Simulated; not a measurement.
**The series with 83 electrons, Bi to Cm¹³⁺**

An exercise on one series of results from a longer session: the logs are not shown, and one member is left open.

The numbers are computed with a radial shooting solver on a logarithmic mesh, Libxc functionals (scalar-relativistic Kohn-Sham, PBE, spin-polarised, spherical densities, finite nucleus; open shells are filled with parallel spins first), except any that are marked as measured or tabulated.

**The system**

- electrons: 83
- ions: Bi, Po⁺, At²⁺, Rn³⁺, Fr⁴⁺, Ra⁵⁺, Ac⁶⁺, Th⁷⁺, Pa⁸⁺, U⁹⁺, Np¹⁰⁺, Pu¹¹⁺, Am¹²⁺, Cm¹³⁺
- configuration: NIST ground configuration of each

The first run:

Settings of this run:

```text
Z 83
configuration [Hg] 6p3
relativity scalar-relativistic
functional pbe,pbe
spin polarised
nucleus finite rms 5.5211 fm
c 137.035999084
```

Steps of the session up to this table: Bi, [Hg] 6p3; Po⁺, [Hg] 6p3; At²⁺, [Hg] 6p3; Rn³⁺, [Hg] 6p3; Fr⁴⁺, [Hg] 6p3; Ra⁵⁺, [Hg] 6p3; Ac⁶⁺, [Hg] 6p3; Th⁷⁺, [Hg] 6p3; Pa⁸⁺, [Hg] 6p3; U⁹⁺, [Hg] 6p3; Np¹⁰⁺, [Hg] 5f1 6p2; Pu¹¹⁺, [Hg] 5f1 6p2; Am¹²⁺, [Hg] 5f1 6p2; Cm¹³⁺, [Hg] 5f1 6p2.

One of the session's tables, all rows but one given; the rest of the session is left out.

```
  ion  E (hartree)  ε(5d down) (eV)  ε(6s up) (eV)  ε(6s down) (eV)  ε(6p up) (eV)
   Bi            ?                ?              ?                ?              ?
  Po⁺  -22185.1618          -41.389        -25.650          -23.804        -13.774
 At²⁺  -22858.9295          -58.277        -38.037          -35.956        -24.017
 Rn³⁺  -23545.1824          -76.989        -51.849          -49.565        -35.639
 Fr⁴⁺  -24244.8072          -97.348        -66.962          -64.495        -48.502
 Ra⁵⁺  -24957.5423          -119.25        -83.297          -80.662        -62.521
 Ac⁶⁺  -25683.8477          -142.61        -100.81          -98.015        -77.636
 Th⁷⁺  -26423.0735          -167.38        -119.46          -116.51        -93.807
 Pa⁸⁺  -27176.6765          -193.52        -139.22          -136.14        -111.00
  U⁹⁺  -27943.1180          -221.00        -160.09          -156.87        -129.20
Np¹⁰⁺  -28724.4909          -245.49        -179.65          -176.52        -146.29
Pu¹¹⁺  -29519.1963          -275.23        -202.47          -199.25        -166.25
Am¹²⁺  -30329.0075          -306.26        -226.39          -223.08        -187.16
Cm¹³⁺  -31154.0941          -338.57        -251.40          -248.00        -209.03
```

Q: Estimate the row for Bi from the others.

The run gave: E (hartree): -21524.3191; ε(5d down) (eV): -26.664; ε(6s up) (eV): -14.953; ε(6s down) (eV): -13.398; ε(6p up) (eV): -5.181. In the column «E (hartree)» it is the highest.

Between Bi and Cm¹³⁺, 6p up binds 40.3 times more strongly and its mean radius falls by a factor 2.26. The order of these tabulated levels, which need not hold every outer shell, does not change along the series.

Timing: 14 timed runs behind this took 0.3 to 0.37 s of wall time each (median 0.32 s), on one thread (processor not recorded).
